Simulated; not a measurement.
**GaC (quartet): PBE, BLYP, r2SCAN, B97M-V, PBE0, B3LYP over vertical spin and charge gaps, def2-QZVPP**

Aim: run GaC (quartet) with these functionals over vertical spin and charge gaps, and hold them against the top wave-function level at the same points.

Method: def2-QZVPP, all electrons in the functionals; program: unnamed code, Gaussian basis.

The runs, in order: PBE, BLYP, r2SCAN, B97M-V, PBE0, B3LYP, at charge 0, quartet; charge 0, doublet; charge 0, sextet; charge 1, triplet; charge 1, quintet.

10 further runs of the same task are left out: 10 set aside as unsound or not needed.

## Step 1: What is computed

The geometry is a PBE0/def2-TZVP stationary point (not a proven minimum). No spin-orbit coupling is included. The filled d shell of Ga may be among the frozen orbitals whatever the setting's name suggests; the logs give the count.

2 atoms, charge 0, spin multiplicity 4.

Atoms are counted from 1 here; the program's logs count them from 0.

Bond lengths: C1–Ga2 2.002 Å.

No dispersion term is added; B97M-V holds VV10 nonlocal correlation. B3LYP takes the VWN-RPA correlation.

The geometry shown and the zero of energy belong to the point charge 0, quartet. The yardstick, RCCSD(T), and other wave-function levels (R restricted, U unrestricted, valence and pair active spaces) come from earlier runs.

## Step 2: PBE, charge 0, quartet

Input file in.yaml:

```yaml
crystal:
  periodic: [false, false, false]
  atoms:
    - {symbol: C, position_ang: [0.000000, 0.000000, 0.000000]}
    - {symbol: Ga, position_ang: [0.000000, 0.000000, 2.001600]}
basis:
  gaussian: {orbitals: "def2-QZVPP.json"}
magnetization: {spin_polarized: true, initial_magnetization: 3}
hamiltonian: {xc: {name: PBE}}
output: {orbitals: {seedname: orbitals}}
```

The run is started by

```sh
$ dft run in.yaml --threads 1 --pin off --events-out ev --progress --plain --max-ram 2393MiB
```

Standard output, cut to the lines that bear on the results:

```text
Functional definition: PBE
  name "PBE"
  cite "Perdew, Burke & Ernzerhof, Phys. Rev. Lett. 77, 3865 (1996) doi:10.1103/PhysRevLett.77.3865"
  parent pbe
[...]
676 factors; their error is unknown
[...]
mean field -53402.05842308 eV, -1962.4894498328 hartree, gradient 1.9e-5 eV, S^2 3.753477; 0 other end points of the search recorded, 0 dependent functions left out
reference -53402.05846070 eV, -1962.4894512156 hartree; 20, 17 occupied and 126, 129 virtual orbitals, 676 factors
Total energy: -53402.05846070 eV, -1962.4894512156 hartree
```

It took 3 s on 1 thread of Arm Neoverse V1, shared host.

From the report: ⟨S²⟩ of the determinant 3.753 (pure quartet: 3.75).

## Step 3: PBE, charge 0, doublet

Edit in.yaml of step 2 so:

```diff
@@ -7,3 +7,3 @@
   gaussian: {orbitals: "def2-QZVPP.json"}
-magnetization: {spin_polarized: true, initial_magnetization: 3}
+magnetization: {spin_polarized: true, initial_magnetization: 1}
 hamiltonian: {xc: {name: PBE}}
```

The command is unchanged.

Standard output, cut to the lines that bear on the results:

```text
Functional definition: PBE
  name "PBE"
  cite "Perdew, Burke & Ernzerhof, Phys. Rev. Lett. 77, 3865 (1996) doi:10.1103/PhysRevLett.77.3865"
  parent pbe
[...]
676 factors; their error is unknown
[...]
mean field -53401.57880425 eV, -1962.4718241659 hartree, gradient 4.9e-6 eV, S^2 1.762392; 10 other end points of the search recorded, 0 dependent functions left out
reference -53401.57883985 eV, -1962.4718254745 hartree; 19, 18 occupied and 127, 128 virtual orbitals, 676 factors
Total energy: -53401.57883985 eV, -1962.4718254745 hartree
```

Wall time 32 s (1 thread of Arm Neoverse V1, shared host); peak memory 0.27 GiB.

From the report: ⟨S²⟩ of the determinant 1.762 (pure doublet: 0.75). The determinant is far from a pure spin state, so its energy mixes those of several spin states (harmless only where they are near-degenerate, as at dissociation).

From charge 0, quartet: +46.3 kJ/mol.

## Step 4: PBE, charge 0, sextet

Edit in.yaml of step 3 so:

```diff
@@ -7,3 +7,3 @@
   gaussian: {orbitals: "def2-QZVPP.json"}
-magnetization: {spin_polarized: true, initial_magnetization: 1}
+magnetization: {spin_polarized: true, initial_magnetization: 5}
 hamiltonian: {xc: {name: PBE}}
```

Launched as before.

Standard output, cut to the lines that bear on the results:

```text
Functional definition: PBE
  name "PBE"
  cite "Perdew, Burke & Ernzerhof, Phys. Rev. Lett. 77, 3865 (1996) doi:10.1103/PhysRevLett.77.3865"
  parent pbe
[...]
676 factors; their error is unknown
[...]
mean field -53397.41525085 eV, -1962.3188164009 hartree, gradient 3.5e-5 eV, S^2 8.753073; 1 other end points of the search recorded, 0 dependent functions left out
reference -53397.41528950 eV, -1962.3188178210 hartree; 21, 16 occupied and 125, 130 virtual orbitals, 676 factors
Total energy: -53397.41528950 eV, -1962.3188178210 hartree
```

Run time: 4.1 s. Hardware: 1 thread of Arm Neoverse V1, shared host.

From the report: ⟨S²⟩ of the determinant 8.753 (pure sextet: 8.75).

From charge 0, quartet: +448.0 kJ/mol.

## Step 5: PBE, charge 1, triplet

Edit in.yaml of step 4 so:

```diff
@@ -7,3 +7,4 @@
   gaussian: {orbitals: "def2-QZVPP.json"}
-magnetization: {spin_polarized: true, initial_magnetization: 5}
+total_charge: 1
+magnetization: {spin_polarized: true, initial_magnetization: 2}
 hamiltonian: {xc: {name: PBE}}
```

Launched as before.

Standard output, cut to the lines that bear on the results:

```text
Functional definition: PBE
  name "PBE"
  cite "Perdew, Burke & Ernzerhof, Phys. Rev. Lett. 77, 3865 (1996) doi:10.1103/PhysRevLett.77.3865"
  parent pbe
[...]
676 factors; their error is unknown
[...]
mean field -53393.25142649 eV, -1962.1657986777 hartree, gradient 8.1e-6 eV, S^2 2.047766; 6 other end points of the search recorded, 0 dependent functions left out
reference -53393.25146857 eV, -1962.1658002244 hartree; 19, 17 occupied and 127, 129 virtual orbitals, 676 factors
Total energy: -53393.25146857 eV, -1962.1658002244 hartree
```

It took 8.5 s on 1 thread of Arm Neoverse V1, shared host.

From the report: ⟨S²⟩ of the determinant 2.048 (pure triplet: 2.00).

From charge 0, quartet: +849.7 kJ/mol.

## Step 6: PBE, charge 1, quintet

Edit in.yaml of step 5 so:

```diff
@@ -8,3 +8,3 @@
 total_charge: 1
-magnetization: {spin_polarized: true, initial_magnetization: 2}
+magnetization: {spin_polarized: true, initial_magnetization: 4}
 hamiltonian: {xc: {name: PBE}}
```

The command is unchanged.

Standard output, cut to the lines that bear on the results:

```text
Functional definition: PBE
  name "PBE"
  cite "Perdew, Burke & Ernzerhof, Phys. Rev. Lett. 77, 3865 (1996) doi:10.1103/PhysRevLett.77.3865"
  parent pbe
[...]
676 factors; their error is unknown
[...]
mean field -53391.38963572 eV, -1962.0973791288 hartree, gradient 8.1e-6 eV, S^2 6.002558; 0 other end points of the search recorded, 0 dependent functions left out
reference -53391.38968197 eV, -1962.0973808286 hartree; 20, 16 occupied and 126, 130 virtual orbitals, 676 factors
Total energy: -53391.38968197 eV, -1962.0973808286 hartree
```

Run time: 2.8 s. Hardware: 1 thread of Arm Neoverse V1, shared host.

From the report: ⟨S²⟩ of the determinant 6.003 (pure quintet: 6.00).

From charge 0, quartet: +1029.4 kJ/mol.

## Step 7: BLYP, charge 0, quartet

Input file in.yaml:

```yaml
crystal:
  periodic: [false, false, false]
  atoms:
    - {symbol: C, position_ang: [0.000000, 0.000000, 0.000000]}
    - {symbol: Ga, position_ang: [0.000000, 0.000000, 2.001600]}
basis:
  gaussian: {orbitals: "def2-QZVPP.json"}
magnetization: {spin_polarized: true, initial_magnetization: 3}
hamiltonian: {xc: {name: BLYP}}
```

Same command.

Standard output, cut to the lines that bear on the results:

```text
Functional definition: BLYP
  name "BLYP"
  cite "Becke, Phys. Rev. A 38, 3098 (1988) doi:10.1103/PhysRevA.38.3098"
  cite "Lee, Yang & Parr, Phys. Rev. B 37, 785 (1988) doi:10.1103/PhysRevB.37.785"
[...]
676 factors; their error is unknown
[...]
mean field -53413.26929213 eV, -1962.9014416717 hartree, gradient 1.9e-5 eV, S^2 3.753912; 0 other end points of the search recorded, 0 dependent functions left out
reference -53413.26953978 eV, -1962.9014507723 hartree; 20, 17 occupied and 126, 129 virtual orbitals, 676 factors
Total energy: -53413.26953978 eV, -1962.9014507723 hartree
```

It took 3.2 s on 1 thread of Arm Neoverse V1, shared host.

From the report: ⟨S²⟩ of the determinant 3.754 (pure quartet: 3.75).

## Step 8: BLYP, charge 0, doublet

Edit in.yaml of step 7 so:

```diff
@@ -7,3 +7,3 @@
   gaussian: {orbitals: "def2-QZVPP.json"}
-magnetization: {spin_polarized: true, initial_magnetization: 3}
+magnetization: {spin_polarized: true, initial_magnetization: 1}
 hamiltonian: {xc: {name: BLYP}}
```

Same command.

Standard output, cut to the lines that bear on the results:

```text
Functional definition: BLYP
  name "BLYP"
  cite "Becke, Phys. Rev. A 38, 3098 (1988) doi:10.1103/PhysRevA.38.3098"
  cite "Lee, Yang & Parr, Phys. Rev. B 37, 785 (1988) doi:10.1103/PhysRevB.37.785"
[...]
676 factors; their error is unknown
[...]
mean field -53412.84933509 eV, -1962.8860085350 hartree, gradient 5.1e-6 eV, S^2 1.759235; 13 other end points of the search recorded, 0 dependent functions left out
reference -53412.84958136 eV, -1962.8860175853 hartree; 19, 18 occupied and 127, 128 virtual orbitals, 676 factors
Total energy: -53412.84958136 eV, -1962.8860175853 hartree
```

Run time: 45 s. Hardware: 1 thread of Arm Neoverse V1, shared host; peak memory 0.27 GiB.

From the report: ⟨S²⟩ of the determinant 1.759 (pure doublet: 0.75). The determinant is far from a pure spin state, so its energy mixes those of several spin states (harmless only where they are near-degenerate, as at dissociation).

From charge 0, quartet: +40.5 kJ/mol.

## Step 9: BLYP, charge 0, sextet

Edit in.yaml of step 8 so:

```diff
@@ -7,3 +7,3 @@
   gaussian: {orbitals: "def2-QZVPP.json"}
-magnetization: {spin_polarized: true, initial_magnetization: 1}
+magnetization: {spin_polarized: true, initial_magnetization: 5}
 hamiltonian: {xc: {name: BLYP}}
```

Same command.

Standard output, cut to the lines that bear on the results:

```text
Functional definition: BLYP
  name "BLYP"
  cite "Becke, Phys. Rev. A 38, 3098 (1988) doi:10.1103/PhysRevA.38.3098"
  cite "Lee, Yang & Parr, Phys. Rev. B 37, 785 (1988) doi:10.1103/PhysRevB.37.785"
[...]
676 factors; their error is unknown
[...]
mean field -53408.22908157 eV, -1962.7162173497 hartree, gradient 2.3e-5 eV, S^2 8.753255; 1 other end points of the search recorded, 0 dependent functions left out
reference -53408.22932362 eV, -1962.7162262448 hartree; 21, 16 occupied and 125, 130 virtual orbitals, 676 factors
Total energy: -53408.22932362 eV, -1962.7162262448 hartree
```

Run time: 4 s. Hardware: 1 thread of Arm Neoverse V1, shared host.

From the report: ⟨S²⟩ of the determinant 8.753 (pure sextet: 8.75).

From charge 0, quartet: +486.3 kJ/mol.

## Step 10: BLYP, charge 1, triplet

Edit in.yaml of step 9 so:

```diff
@@ -7,3 +7,4 @@
   gaussian: {orbitals: "def2-QZVPP.json"}
-magnetization: {spin_polarized: true, initial_magnetization: 5}
+total_charge: 1
+magnetization: {spin_polarized: true, initial_magnetization: 2}
 hamiltonian: {xc: {name: BLYP}}
```

The command is unchanged.

Standard output, cut to the lines that bear on the results:

```text
Functional definition: BLYP
  name "BLYP"
  cite "Becke, Phys. Rev. A 38, 3098 (1988) doi:10.1103/PhysRevA.38.3098"
  cite "Lee, Yang & Parr, Phys. Rev. B 37, 785 (1988) doi:10.1103/PhysRevB.37.785"
[...]
676 factors; their error is unknown
[...]
mean field -53404.61744005 eV, -1962.5834919722 hartree, gradient 5.6e-6 eV, S^2 2.027328; 4 other end points of the search recorded, 0 dependent functions left out
reference -53404.61770955 eV, -1962.5835018758 hartree; 19, 17 occupied and 127, 129 virtual orbitals, 676 factors
Total energy: -53404.61770955 eV, -1962.5835018758 hartree
```

Run time: 12 s. Hardware: 1 thread of Arm Neoverse V1, shared host; peak memory 0.25 GiB.

From the report: ⟨S²⟩ of the determinant 2.027 (pure triplet: 2.00).

From charge 0, quartet: +834.8 kJ/mol.

## Step 11: BLYP, charge 1, quintet

Edit in.yaml of step 10 so:

```diff
@@ -8,3 +8,3 @@
 total_charge: 1
-magnetization: {spin_polarized: true, initial_magnetization: 2}
+magnetization: {spin_polarized: true, initial_magnetization: 4}
 hamiltonian: {xc: {name: BLYP}}
```

The command is unchanged.

Standard output, cut to the lines that bear on the results:

```text
Functional definition: BLYP
  name "BLYP"
  cite "Becke, Phys. Rev. A 38, 3098 (1988) doi:10.1103/PhysRevA.38.3098"
  cite "Lee, Yang & Parr, Phys. Rev. B 37, 785 (1988) doi:10.1103/PhysRevB.37.785"
[...]
676 factors; their error is unknown
[...]
mean field -53402.42258601 eV, -1962.5028325738 hartree, gradient 4.2e-5 eV, S^2 6.002621; 0 other end points of the search recorded, 0 dependent functions left out
reference -53402.42285580 eV, -1962.5028424885 hartree; 20, 16 occupied and 126, 130 virtual orbitals, 676 factors
Total energy: -53402.42285580 eV, -1962.5028424885 hartree
```

It took 3.4 s on 1 thread of Arm Neoverse V1, shared host.

From the report: ⟨S²⟩ of the determinant 6.003 (pure quintet: 6.00).

From charge 0, quartet: +1046.5 kJ/mol.

## Step 12: r2SCAN, charge 0, quartet

Input file in.yaml:

```yaml
crystal:
  periodic: [false, false, false]
  atoms:
    - {symbol: C, position_ang: [0.000000, 0.000000, 0.000000]}
    - {symbol: Ga, position_ang: [0.000000, 0.000000, 2.001600]}
basis:
  gaussian: {orbitals: "def2-QZVPP.json"}
magnetization: {spin_polarized: true, initial_magnetization: 3}
hamiltonian: {xc: {name: r2SCAN}}
```

Launched as before.

Standard output, cut to the lines that bear on the results:

```text
Functional definition: r2SCAN
  name "r2SCAN"
  cite "Furness, Kaplan, Ning, Perdew & Sun, J. Phys. Chem. Lett. 11, 8208 (2020) doi:10.1021/acs.jpclett.0c02405"
  cite "Furness, Kaplan, Ning, Perdew & Sun, J. Phys. Chem. Lett. 11, 9248 (2020) doi:10.1021/acs.jpclett.0c03077"
  parent r2scan
[...]
676 factors; their error is unknown
[...]
mean field -53410.34951996 eV, -1962.7941420235 hartree, gradient 1.2e-5 eV, S^2 3.756503; 0 other end points of the search recorded, 0 dependent functions left out
reference -53410.34953664 eV, -1962.7941426362 hartree; 20, 17 occupied and 126, 129 virtual orbitals, 676 factors
Total energy: -53410.34953664 eV, -1962.7941426362 hartree
```

It took 7.5 s on 1 thread of Arm Neoverse V1, shared host.

From the report: ⟨S²⟩ of the determinant 3.757 (pure quartet: 3.75).

## Step 13: r2SCAN, charge 0, doublet

Edit in.yaml of step 12 so:

```diff
@@ -7,3 +7,3 @@
   gaussian: {orbitals: "def2-QZVPP.json"}
-magnetization: {spin_polarized: true, initial_magnetization: 3}
+magnetization: {spin_polarized: true, initial_magnetization: 1}
 hamiltonian: {xc: {name: r2SCAN}}
```

Same command.

Standard output, cut to the lines that bear on the results:

```text
Functional definition: r2SCAN
  name "r2SCAN"
  cite "Furness, Kaplan, Ning, Perdew & Sun, J. Phys. Chem. Lett. 11, 8208 (2020) doi:10.1021/acs.jpclett.0c02405"
  cite "Furness, Kaplan, Ning, Perdew & Sun, J. Phys. Chem. Lett. 11, 9248 (2020) doi:10.1021/acs.jpclett.0c03077"
  parent r2scan
[...]
676 factors; their error is unknown
[...]
mean field -53409.85040963 eV, -1962.7758000569 hartree, gradient 2.6e-6 eV, S^2 1.779460; 7 other end points of the search recorded, 0 dependent functions left out
reference -53409.85042722 eV, -1962.7758007034 hartree; 19, 18 occupied and 127, 128 virtual orbitals, 676 factors
Total energy: -53409.85042722 eV, -1962.7758007034 hartree
```

It took 61 s on 1 thread of Arm Neoverse V1, shared host; peak memory 0.31 GiB.

From the report: ⟨S²⟩ of the determinant 1.779 (pure doublet: 0.75). The determinant is far from a pure spin state, so its energy mixes those of several spin states (harmless only where they are near-degenerate, as at dissociation).

From charge 0, quartet: +48.2 kJ/mol.

## Step 14: r2SCAN, charge 0, sextet

Edit in.yaml of step 13 so:

```diff
@@ -7,3 +7,3 @@
   gaussian: {orbitals: "def2-QZVPP.json"}
-magnetization: {spin_polarized: true, initial_magnetization: 1}
+magnetization: {spin_polarized: true, initial_magnetization: 5}
 hamiltonian: {xc: {name: r2SCAN}}
```

Same command.

Standard output, cut to the lines that bear on the results:

```text
Functional definition: r2SCAN
  name "r2SCAN"
  cite "Furness, Kaplan, Ning, Perdew & Sun, J. Phys. Chem. Lett. 11, 8208 (2020) doi:10.1021/acs.jpclett.0c02405"
  cite "Furness, Kaplan, Ning, Perdew & Sun, J. Phys. Chem. Lett. 11, 9248 (2020) doi:10.1021/acs.jpclett.0c03077"
  parent r2scan
[...]
676 factors; their error is unknown
[...]
mean field -53406.20873424 eV, -1962.6419709547 hartree, gradient 8.8e-5 eV, S^2 8.756673; 1 other end points of the search recorded, 0 dependent functions left out
reference -53406.20875209 eV, -1962.6419716108 hartree; 21, 16 occupied and 125, 130 virtual orbitals, 676 factors
Total energy: -53406.20875209 eV, -1962.6419716108 hartree
```

Run time: 10 s. Hardware: 1 thread of Arm Neoverse V1, shared host.

From the report: ⟨S²⟩ of the determinant 8.757 (pure sextet: 8.75).

From charge 0, quartet: +399.5 kJ/mol.

## Step 15: r2SCAN, charge 1, triplet

Edit in.yaml of step 14 so:

```diff
@@ -7,3 +7,4 @@
   gaussian: {orbitals: "def2-QZVPP.json"}
-magnetization: {spin_polarized: true, initial_magnetization: 5}
+total_charge: 1
+magnetization: {spin_polarized: true, initial_magnetization: 2}
 hamiltonian: {xc: {name: r2SCAN}}
```

Launched as before.

Standard output, cut to the lines that bear on the results:

```text
Functional definition: r2SCAN
  name "r2SCAN"
  cite "Furness, Kaplan, Ning, Perdew & Sun, J. Phys. Chem. Lett. 11, 8208 (2020) doi:10.1021/acs.jpclett.0c02405"
  cite "Furness, Kaplan, Ning, Perdew & Sun, J. Phys. Chem. Lett. 11, 9248 (2020) doi:10.1021/acs.jpclett.0c03077"
  parent r2scan
[...]
676 factors; their error is unknown
[...]
mean field -53401.43207138 eV, -1962.4664318326 hartree, gradient 1.5e-5 eV, S^2 2.188663; 6 other end points of the search recorded, 0 dependent functions left out
reference -53401.43208601 eV, -1962.4664323703 hartree; 19, 17 occupied and 127, 129 virtual orbitals, 676 factors
Total energy: -53401.43208601 eV, -1962.4664323703 hartree
```

Run time: 26 s. Hardware: 1 thread of Arm Neoverse V1, shared host; peak memory 0.29 GiB.

From the report: ⟨S²⟩ of the determinant 2.189 (pure triplet: 2.00).

From charge 0, quartet: +860.4 kJ/mol.

## Step 16: r2SCAN, charge 1, quintet

Edit in.yaml of step 15 so:

```diff
@@ -8,3 +8,3 @@
 total_charge: 1
-magnetization: {spin_polarized: true, initial_magnetization: 2}
+magnetization: {spin_polarized: true, initial_magnetization: 4}
 hamiltonian: {xc: {name: r2SCAN}}
```

Launched as before.

Standard output, cut to the lines that bear on the results:

```text
Functional definition: r2SCAN
  name "r2SCAN"
  cite "Furness, Kaplan, Ning, Perdew & Sun, J. Phys. Chem. Lett. 11, 8208 (2020) doi:10.1021/acs.jpclett.0c02405"
  cite "Furness, Kaplan, Ning, Perdew & Sun, J. Phys. Chem. Lett. 11, 9248 (2020) doi:10.1021/acs.jpclett.0c03077"
  parent r2scan
[...]
676 factors; their error is unknown
[...]
mean field -53400.03503476 eV, -1962.4150916836 hartree, gradient 7.0e-5 eV, S^2 6.006111; 0 other end points of the search recorded, 0 dependent functions left out
reference -53400.03505050 eV, -1962.4150922622 hartree; 20, 16 occupied and 126, 130 virtual orbitals, 676 factors
Total energy: -53400.03505050 eV, -1962.4150922622 hartree
```

Run time: 7 s. Hardware: 1 thread of Arm Neoverse V1, shared host.

From the report: ⟨S²⟩ of the determinant 6.006 (pure quintet: 6.00).

From charge 0, quartet: +995.2 kJ/mol.

## Step 17: B97M-V, charge 0, quartet

Input file in.yaml:

```yaml
crystal:
  periodic: [false, false, false]
  atoms:
    - {symbol: C, position_ang: [0.000000, 0.000000, 0.000000]}
    - {symbol: Ga, position_ang: [0.000000, 0.000000, 2.001600]}
basis:
  gaussian: {orbitals: "def2-QZVPP.json"}
magnetization: {spin_polarized: true, initial_magnetization: 3}
hamiltonian: {xc: {name: B97M-V}}
```

Launched as before.

Standard output, cut to the lines that bear on the results:

```text
Functional definition: B97M-V
  name "B97M-V"
  cite "Mardirossian & Head-Gordon, J. Chem. Phys. 142, 074111 (2015) doi:10.1063/1.4907719"
  cite "Becke, J. Chem. Phys. 107, 8554 (1997) doi:10.1063/1.475007"
  cite "Vydrov & Van Voorhis, J. Chem. Phys. 133, 244103 (2010) doi:10.1063/1.3521275"
  # Of w^i u^j: cxij and so on, Table III.
[...]
  gx(w, u) = cx00 + cx01*u + cx02*u^2 + (cx10 + cx11*u)*w
[...]
  gos(w, u) = cos00 + cos01*u + cos03*u^3 + cos10*w + cos32*w^3*u^2
[...]
      + integral(e_c_pw_mod_opposite_spin*gos(b97_w_opposite, b97_u_opposite)) + vv10(b, c)
676 factors; their error is unknown
[...]
mean field -53401.20006462 eV, -1962.4579057413 hartree, gradient 2.8e-5 eV, S^2 3.757956; 0 other end points of the search recorded, 0 dependent functions left out
reference -53401.20011680 eV, -1962.4579076588 hartree; 20, 17 occupied and 126, 129 virtual orbitals, 676 factors
Total energy: -53401.20011680 eV, -1962.4579076588 hartree
```

Run time: 11 s. Hardware: 1 thread of Arm Neoverse V1, shared host.

From the report: ⟨S²⟩ of the determinant 3.758 (pure quartet: 3.75).

## Step 18: B97M-V, charge 0, doublet

Edit in.yaml of step 17 so:

```diff
@@ -7,3 +7,3 @@
   gaussian: {orbitals: "def2-QZVPP.json"}
-magnetization: {spin_polarized: true, initial_magnetization: 3}
+magnetization: {spin_polarized: true, initial_magnetization: 1}
 hamiltonian: {xc: {name: B97M-V}}
```

Launched as before.

Standard output, cut to the lines that bear on the results:

```text
Functional definition: B97M-V
  name "B97M-V"
  cite "Mardirossian & Head-Gordon, J. Chem. Phys. 142, 074111 (2015) doi:10.1063/1.4907719"
  cite "Becke, J. Chem. Phys. 107, 8554 (1997) doi:10.1063/1.475007"
  cite "Vydrov & Van Voorhis, J. Chem. Phys. 133, 244103 (2010) doi:10.1063/1.3521275"
  # Of w^i u^j: cxij and so on, Table III.
[...]
  gx(w, u) = cx00 + cx01*u + cx02*u^2 + (cx10 + cx11*u)*w
[...]
  gos(w, u) = cos00 + cos01*u + cos03*u^3 + cos10*w + cos32*w^3*u^2
[...]
      + integral(e_c_pw_mod_opposite_spin*gos(b97_w_opposite, b97_u_opposite)) + vv10(b, c)
676 factors; their error is unknown
[...]
mean field -53400.43725558 eV, -1962.4298730262 hartree, gradient 2.9e-6 eV, S^2 1.763463; 13 other end points of the search recorded, 0 dependent functions left out
reference -53400.43730618 eV, -1962.4298748856 hartree; 19, 18 occupied and 127, 128 virtual orbitals, 676 factors
Total energy: -53400.43730618 eV, -1962.4298748856 hartree
```

Wall time 1.7 min (1 thread of Arm Neoverse V1, shared host); peak memory 0.38 GiB.

From the report: ⟨S²⟩ of the determinant 1.763 (pure doublet: 0.75). The determinant is far from a pure spin state, so its energy mixes those of several spin states (harmless only where they are near-degenerate, as at dissociation).

From charge 0, quartet: +73.6 kJ/mol.

(Continued in part 2 of 2.)
